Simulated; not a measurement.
# ZrBr: stress in a strained cell, part 2 of 2

ZrBr is deformed so: equal xx and yy strain of -2 %. What stress and forces result, by LAPW, PAW and all-electron datasets made for the crystal?

DFT LDA; a database cell (COD). «Crystal datasets» are all-electron PAW datasets made for this crystal. Earlier steps stand in the parts before.

**5. Datasets made for this crystal**

The input, input.yaml:

```yaml
crystal:
  lattice:
    - [1.7165203596, 0.9910334917, 9.357]
    - [-1.7165203596, 0.9910334917, 9.357]
    - [0.0, -1.9820669834, 9.357]
  atoms:
    - { symbol: Zr, position: [0.2092, 0.2092, 0.2092] }
    - { symbol: Zr, position: [0.7908, 0.7908, 0.7908] }
    - { symbol: Br, position: [0.3917, 0.3917, 0.3917] }
    - { symbol: Br, position: [0.6083, 0.6083, 0.6083] }
kpoints:
  mp_grid: { grid: [10, 10, 10] }
scf:
  occupations: { method: fermi_dirac, width: 0.02 }
hamiltonian:
  xc: lda
  pseudopotentials: { kind: all_electron, datasets: crystal }
output:
  forces: true
  stress: true
  eigenvalues: true
  efg: { contact_densities: true }
```

On the command line:

```console
$ dft run input.yaml --threads 1 --pin off --max-ram 4096MiB --backend cpu --events-out ev --progress --plain --runs-dir out
```

Standard output:

```text
basis.fft_grid_basis auto: the FFT boxes are laid along the combinations [[1, 0, -1], [0, 1, -1], [0, 0, 1]] of the cell's own vectors, 3.433, 3.433 and 9.565 Å long. The dense box has 18×18×50 points. Along the cell's own vectors, as sized, it would have 50×50×50, 7.72 times as many. Of the 12 symmetry operations that the crystal satisfies within crystal.symmetry.tolerance (time reversal apart; of a slab, those that keep its plane) the dense box along the cell's own vectors carries 12, and the one as laid loses 8 of those. basis.fft_grid_basis: typed keeps the cell's own vectors: state it where this run's energies or levels are differenced outside the engine with another run's, or held beside a run that keeps those vectors.
hamiltonian.pseudopotentials.datasets: crystal makes datasets for this crystal and solves the spheres of its atoms anew in each pass: cutoff 240.0 eV, the density's 960.0 eV; for an error of 0.50 meV an atom under PBE, 2.0 meV for the cell; an energy difference from a run of another recipe may be off by several times the error for the cell, under r2SCAN by more, where some 0.1 meV an atom stays at smaller errors; Br in spheres of 1.328 Å, 7 of its electrons in bands, 10 on its site; Zr in spheres of 1.376 Å, 12 of its electrons in bands; only band paths and densities of states list, in semicore columns, the levels of the semicore shells that are solved separately: 3d of Br
band count auto-derived: 29 (N_el = 38.0; filled up to band 19; 23 by the electrons, moments and atoms)
Zr: output.efg is read without spin–orbit coupling, which moves field gradients at and beside such atoms by some per cent and up to a factor of two; PAW files take it under magnetization.noncollinear and magnetization.spin_orbit
Engine: dft
Pseudopotentials: kind: all_electron
Pseudopotential: Zr, paw, valence charge 12, recommended cutoff 240 eV (normal), Koelling and Harmon's equation, gaussian nucleus
Pseudopotential: Br, paw, valence charge 17, recommended cutoff 240 eV (normal), Koelling and Harmon's equation, gaussian nucleus
Functional definition: SPW92
  exchange = slater_x
  correlation = pw_c
Crystal: 4 atoms, lattice volume = 95.505 Å³
Basis set: ecut = 240 eV, 827 PW (Γ), FFT grids on a1−a3, a2−a3, a3
Bands: 29, of which v1, the nominal top of the filled ones, is band 19 counted from 1 (18 counted from 0)
Symmetry: 12 space group operations
Space group: R-3m (ITA 166), of the structure as read, at distance tolerance 4.6e-5 Å
k-points: 116 of 1000
Non-local potential: Zr, projectors of the file, l = 0: 2, l = 1: 2, l = 2: 2
Non-local potential: Br, projectors of the file, l = 0: 2, l = 1: 1
PAW form: soft (Blöchl's): semilocal exchange-correlation on the pseudo side does not see the compensation charge
PAW one-centre angular grid: Zr, 590 points (default); XC on its mesh's 1891 points in the sphere
PAW one-centre angular grid: Br, 110 points (default); XC on its mesh's 1893 points in the sphere
Initial density: superposition of atomic densities (neutral atoms: chi_scale 0, normalization atom)
Initial wavefunctions: pseudopotential atomic-orbital guess
Functional: x = slater, c = lda
iter 1 solved again at ethr=2.20e-2 eV; its pass at ethr=1.00e-1 eV (dr2=8.36e0 eV) is discarded
SCF iter   1: F=—  HF=-337319.435666 eV  |F-HF|=—  |Δ(HF+E_count)|=         —  Δρ=3.39e-2  dr2=9.05e0  ethr=2.20e-2  ⟨swp⟩=2.1  Hψ=17530  notcnv=0
preconditioner: auto → Kerker (q_TF=auto, 2.340 Å⁻¹)  [metal: Δε(μ)=0.016 eV  Ē_g=8.994 eV  σ=0.020 eV  W_gap=0.19  n_scr=24 (ndim 8)  ℏωp=17.8 eV  f_vac=0.009  D(μ)=0.92/eV (n_scr^D=2)]
SCF iter   2: F=—  HF=-337318.720886 eV  |F-HF|=—  |Δ(HF+E_count)|=   7.15e-1  Δρ=2.26e-2  dr2=4.85e0  ethr=2.20e-2  ⟨swp⟩=2.0  Hψ=6731  notcnv=0  defer=2
SCF iter   3: F=—  HF=-337317.976055 eV  |F-HF|=—  |Δ(HF+E_count)|=   7.45e-1  Δρ=7.78e-3  dr2=7.43e-1  ethr=1.28e-2  ⟨swp⟩=3.6  Hψ=7528  notcnv=0  defer=8
iter 4 solved again at ethr=1.71e-4 eV; its pass at ethr=1.96e-3 eV (dr2=6.50e-2 eV) is discarded
SCF iter   4: F=—  HF=-337317.852265 eV  |F-HF|=—  |Δ(HF+E_count)|=   1.24e-1  Δρ=3.74e-3  dr2=6.52e-2  ethr=1.71e-4  ⟨swp⟩=2.2  Hψ=15516  notcnv=0  defer=16
SCF iter   5: F=—  HF=-337317.844692 eV  |F-HF|=—  |Δ(HF+E_count)|=   7.57e-3  Δρ=2.06e-3  dr2=1.45e-2  ethr=1.71e-4  ⟨swp⟩=3.7  Hψ=7514  notcnv=0  defer=16
SCF iter   6: F=—  HF=-337317.843756 eV  |F-HF|=—  |Δ(HF+E_count)|=   9.36e-4  Δρ=5.65e-4  dr2=8.47e-4  ethr=3.80e-5  ⟨swp⟩=3.7  Hψ=8670  notcnv=0  defer=24
SCF iter   7: F=—  HF=-337317.843825 eV  |F-HF|=—  |Δ(HF+E_count)|=   6.94e-5  Δρ=3.15e-4  dr2=2.75e-4  ethr=2.23e-6  ⟨swp⟩=3.0  Hψ=6018  notcnv=0  defer=10
SCF iter   8: F=—  HF=-337317.843814 eV  |F-HF|=—  |Δ(HF+E_count)|=   1.08e-5  Δρ=1.11e-4  dr2=2.57e-5  ethr=7.23e-7  ⟨swp⟩=3.1  Hψ=6096  notcnv=0  defer=8
SCF iter   9: F=—  HF=-337317.843811 eV  |F-HF|=—  |Δ(HF+E_count)|=   3.32e-6  Δρ=4.37e-5  dr2=3.39e-6  ethr=6.75e-8  ⟨swp⟩=3.1  Hψ=6552  notcnv=0  defer=5
SCF iter  10: F=—  HF=-337317.843811 eV  |F-HF|=—  |Δ(HF+E_count)|=   8.20e-8  Δρ=1.22e-5  dr2=2.16e-7  ethr=8.93e-9  ⟨swp⟩=2.1  Hψ=5612  notcnv=0  defer=5
SCF iter  11: F=-337317.843811 eV  HF=-337317.843811 eV  |F-HF|=1.18e-8  |Δ(HF+E_count)|=   5.09e-8  Δρ=3.59e-6  dr2=1.68e-8  ethr=5.69e-10  ⟨swp⟩=3.1  Hψ=6065  notcnv=0  defer=4
SCF 1 converged in 11 iterations: F = -337317.843807 eV  dr2 = 1.68e-8
  Residual-converged pass: ⟨swp⟩=3.3  Hψ=7709  notcnv=0  max |occ|·‖R‖ = 6.6e-6 eV (tolerance 6.7e-6 eV)  dr2=1.75e-8  dr2_onsite=1.21e-8  max |Δocc| = 1.1e-9
SCF converged after 11 iterations
Free energy (F): -337317.843807 eV
Harris-Foulkes:  -337317.843807 eV  (|F-HF|=1.18e-8)
Internal energy: -337317.840539 eV  (E = F + TS)
E sigma→0 (E₀):  -337317.842173 eV
Entropy (-TS):   -0.003268 eV (-0.817 meV/atom)
Past the cutoff: the bands carry plane waves up to 1.75 times it, of which those up to 1.5 times it add -0.000189 eV an atom, each by itself; the spheres take 0.000139 eV an atom off the energy for waves past 1.75 times it
By the cutoff:   a pressure is off by up to 0.005 GPa (1.2 times the spheres' own share and the shells' term, over an atom's volume, and 0.004 GPa: a bound that held against runs at twice the plane waves)
Past the cutoffs: a stress includes 0.0013 GPa for waves and charges beyond them, in addition to the slope of what the spheres take
In the spheres:  the bands' charges fall short by 1.7e-7 e at most (sound up to 1e-3), those of shells solved beside the bands by 7.8e-9 e (sound up to 5e-4)
Fermi energy:    12.807427 eV
--- Per-component energies (eV) ---
  The terms above E_closure are by the made datasets' own strengths, without shells solved beside the bands.
--- Forces (eV/Å), atoms counted from 1 ---
  atom   1  Zr     0.00000000     0.00000000    -0.42151382
  atom   2  Zr    -0.00000000    -0.00000000     0.42151382
  atom   3  Br     0.00000000     0.00000000    -0.11315641
  atom   4  Br    -0.00000000    -0.00000000     0.11315641
  max |Σ_I F_I| component: 1.11e-16 eV/Å
--- Stress (GPa, compression-positive) ---
        0.232840       0.000000      -0.000000
        0.000000       0.232840      -0.000000
       -0.000000      -0.000000      -0.944528
  P = ⅓ Tr σ = -0.1596 GPa (-1.596 kbar)
  It holds what live shells' own plane waves past their cutoff add
--- PAW observables at the nuclei: V_zz in 10²¹ V/m², potentials from the cell's mean, atoms counted from 1 ---
  atom   1  Zr V_zz =    -0.842769   η = 0.0000   by run symmetry: allowed
            electrostatic potential = -5921.100006 V   contact ρ = 488436.315460 e/Å³
  atom   2  Zr V_zz =    -0.842769   η = 0.0000   by run symmetry: allowed
            electrostatic potential = -5921.100006 V   contact ρ = 488436.315460 e/Å³
  atom   3  Br V_zz =    +3.345068   η = 0.0000   by run symmetry: allowed
            electrostatic potential = -4907.180018 V   contact ρ = 291934.606183 e/Å³
  atom   4  Br V_zz =    +3.345068   η = 0.0000   by run symmetry: allowed
            electrostatic potential = -4907.180018 V   contact ρ = 291934.606183 e/Å³
--- Band table (eV; the first three rows and the last of 116) ---
  k-point 0: bands = ["-36.4571", "-36.3598", "-14.9039", "-14.3875", "-14.3223", "-14.3223", "-14.2103", "-14.2103", "-4.8083", "-4.5805", "5.7383", "7.0902", "9.2109", "9.2109", "9.3822", "9.3822", "10.1589", "11.3171", "13.1375", "13.1375", "13.3236", "13.8222", "13.8222", "14.5266", "14.5266", "16.0747"]
  k-point 1: bands = ["-36.4510", "-36.3578", "-14.8867", "-14.4474", "-14.3356", "-14.3058", "-14.2503", "-14.2157", "-4.7388", "-4.5249", "5.8819", "7.1751", "8.7196", "8.7910", "9.1231", "9.3106", "10.4142", "11.2770", "12.8304", "13.1764", "13.4225", "13.8756", "13.9442", "14.4616", "14.7054", "15.7433"]
  k-point 2: bands = ["-36.4345", "-36.3534", "-14.8434", "-14.5632", "-14.3692", "-14.3619", "-14.2920", "-14.2310", "-4.5509", "-4.3743", "6.2457", "7.3520", "7.6521", "7.7977", "8.9126", "9.0989", "10.6734", "11.2123", "12.2918", "13.3087", "13.3921", "14.0960", "14.3142", "14.4513", "15.1190", "16.0999"]
  k-point 115: bands = ["-36.4571", "-36.3598", "-14.9037", "-14.3877", "-14.3223", "-14.3223", "-14.2103", "-14.2103", "-4.7753", "-4.6157", "6.0376", "6.6188", "9.2741", "9.2741", "9.3150", "9.3150", "10.8084", "10.8899", "13.1169", "13.1169", "13.3594", "13.8626", "13.8626", "14.5232", "14.5232", "15.9873"]
```

Wall time 46 s (1 thread of Arm Neoverse V1, shared host); peak memory 0.96 GiB.

Read from it: pressure -0.16 GPa; no gap; largest force 0.422 eV/Å; Vzz Zr1 -0.84 (η = 0.00), Br3 3.35 (η = 0.00) (10²¹ V/m²).

**6. Stress and forces compared**

Stress (GPa, compression positive):

```tsv
method	xx	yy	zz	yz	xz	xy
LAPW	0.23	0.23	-0.94	0.00	0.00	0.00
PAW	0.22	0.22	-0.96	0.00	0.00	0.00
crystal datasets	0.23	0.23	-0.94	0.00	0.00	0.00
```

Forces (eV/Å):

```tsv
atom	LAPW x	LAPW y	LAPW z	PAW x	PAW y	PAW z	crystal datasets x	crystal datasets y	crystal datasets z
Zr1	0.000	0.000	-0.421	0.000	0.000	-0.420	0.000	0.000	-0.422
Zr2	0.000	0.000	0.421	0.000	0.000	0.420	0.000	0.000	0.422
Br3	0.000	0.000	-0.113	0.000	0.000	-0.111	0.000	0.000	-0.113
Br4	0.000	0.000	0.113	0.000	0.000	0.111	0.000	0.000	0.113
```

```
          method  pressure (GPa)  largest force (eV/Å)  Vzz Zr1 (10²¹ V/m²)  Vzz Br3 (10²¹ V/m²)  SCF cycles, all passes
            LAPW           -0.16                 0.421                    –                    –                       9
             PAW           -0.18                 0.420                -0.85                 3.36                       7
crystal datasets           -0.16                 0.422                -0.84                 3.35                      11
```

**7. Results**

The summary covers parts 1 to 2.

```
                                 quantity                                              value
                                 pressure  LAPW -0.16, PAW -0.18, crystal datasets -0.16 GPa
largest shear or deviatoric stress (LAPW)                                           0.78 GPa
```

**Reading.** The largest part of the stress beyond the pressure is 0.78 GPa in size, in the zz component; the atoms are carried along and not relaxed. No run of the undeformed cell stands beside it, so the pressure holds what the given cell had before the change. PAW: stress within 0.02 GPa of LAPW, forces within 2 meV/Å. Crystal datasets: stress within 0.01 GPa of LAPW, forces within 1 meV/Å.
